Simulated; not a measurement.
# HfSiO4: one candidate of a structure search

Aim: relax a trial structure of HfSiO4 and see where it ends, then test the end with a random kick.

Method: DFT PBE, scalar-relativistic, plane waves, PAW.

### Step 1. The starting structure

It takes space group C222_1 (No. 20, orthorhombic). Conventional cell: a = 6.616 Å, b = 6.616 Å, c = 6.497 Å, α = 90.00°, β = 90.00°, γ = 90.00°. Hf (site symmetry 2) is surrounded by 4 O at 1.51 Å. Around Si (site symmetry 2) lie 4 O at 1.51 Å. Around O (site symmetry 1) lie 1 Hf at 1.51 Å and 1 Si at 1.51 Å. O (site symmetry 1) has 1 Si at 1.51 Å and 1 Hf at 1.51 Å as nearest neighbours.

As a file:

```
Hf Si O
1.0
     3.30783   -3.30783    0.00000
     3.30783    3.30783    0.00000
     0.00000    0.00000    6.49690
Hf Si O
2 2 8
Cartesian
  5.3014 0.0000 3.2484
  1.3143 0.0000 0.0000
  3.3078 1.3143 1.6242
  3.3078 -1.3143 4.8727
  3.7451 2.1665 0.4555
  2.8706 -2.1665 3.7039
  2.8706 2.1665 2.7930
  2.1665 -0.4372 5.3282
  3.7451 -2.1665 6.0414
  2.1665 0.4372 1.1687
  4.4492 -0.4372 4.4172
  4.4492 0.4372 2.0797
```

The start is an ordering of an alloy on its end members' structure types: elements ordered on the sites of the SiO2 type, Hf/Si on Si (C222_1, No. 20).

### Step 2. Probe: one point on a coarse mesh

The input, input.yaml:

```yaml
crystal:
  lattice:
    - [3.30782527, -3.30782527, 0.0]
    - [3.30782527, 3.30782527, 0.0]
    - [0.0, 0.0, 6.49689611]
  atoms:
    - { symbol: Hf, position: [0.80134159, 0.80134159, 0.5] }
    - { symbol: Hf, position: [0.19865841, 0.19865841, 0.0] }
    - { symbol: Si, position: [0.30134159, 0.69865841, 0.25] }
    - { symbol: Si, position: [0.69865841, 0.30134159, 0.75] }
    - { symbol: O, position: [0.23861355, 0.89356858, 0.0701085] }
    - { symbol: O, position: [0.76138645, 0.10643142, 0.5701085] }
    - { symbol: O, position: [0.10643142, 0.76138645, 0.4298915] }
    - { symbol: O, position: [0.39356858, 0.26138645, 0.8201085] }
    - { symbol: O, position: [0.89356858, 0.23861355, 0.9298915] }
    - { symbol: O, position: [0.26138645, 0.39356858, 0.1798915] }
    - { symbol: O, position: [0.73861355, 0.60643142, 0.6798915] }
    - { symbol: O, position: [0.60643142, 0.73861355, 0.3201085] }
basis:
  ecutwfc: 420
kpoints:
  mp_grid: { grid: [4, 4, 4] }
hamiltonian:
  xc: pbe
scf:
  occupations: { method: gaussian, width: 0.1 }
  lower_state_search: "off"
output:
  forces: true
  stress: true
  eigenvalues: true
```

On the command line:

```bash
$ dft run input.yaml --threads 1 --pin off --max-ram 2560MiB --backend cpu --events-out ev --progress --plain --runs-dir out
```

Output, shortened:

```text
[...]
SCF converged after 9 iterations
Free energy (F): -37221.914977 eV
[...]
E sigma→0 (E₀):  -37221.914977 eV
Fermi energy:    10.861906 eV
[...]
--- Forces (eV/Å), atoms counted from 1 ---
  atom   1  Hf    -0.91361008     0.00000000     0.00000000
  atom   2  Hf     0.91361008     0.00000000     0.00000000
  atom   3  Si     0.00000000    -0.86047194     0.00000000
  atom   4  Si     0.00000000     0.86047194     0.00000000
  atom   5  O    -18.31115347   -22.55376786     6.22639191
  atom   6  O     18.31115347    22.55376786     6.22639191
  atom   7  O     18.31115347   -22.55376786    -6.22639191
  atom   8  O     14.65490391    -6.60458025   -24.41485993
[...]
--- Stress (GPa, compression-positive) ---
      191.604903       0.000000       0.000000
        0.000000     191.419864       0.000000
        0.000000       0.000000     195.841980
  P = ⅓ Tr σ = 192.9556 GPa (1929.556 kbar)
--- Band table (eV; the first three rows and the last of 21) ---
[...]
```

Wall time 18 s (1 thread of Intel Xeon at 2.70GHz, shared host); peak memory 0.46 GiB.

From the probe: pressure 193.0 GPa, largest force 29.71 eV/Å, gap on this mesh 4.89 eV. A cheap, loose relaxation comes first.

(Part 1 of 4 ends here.)
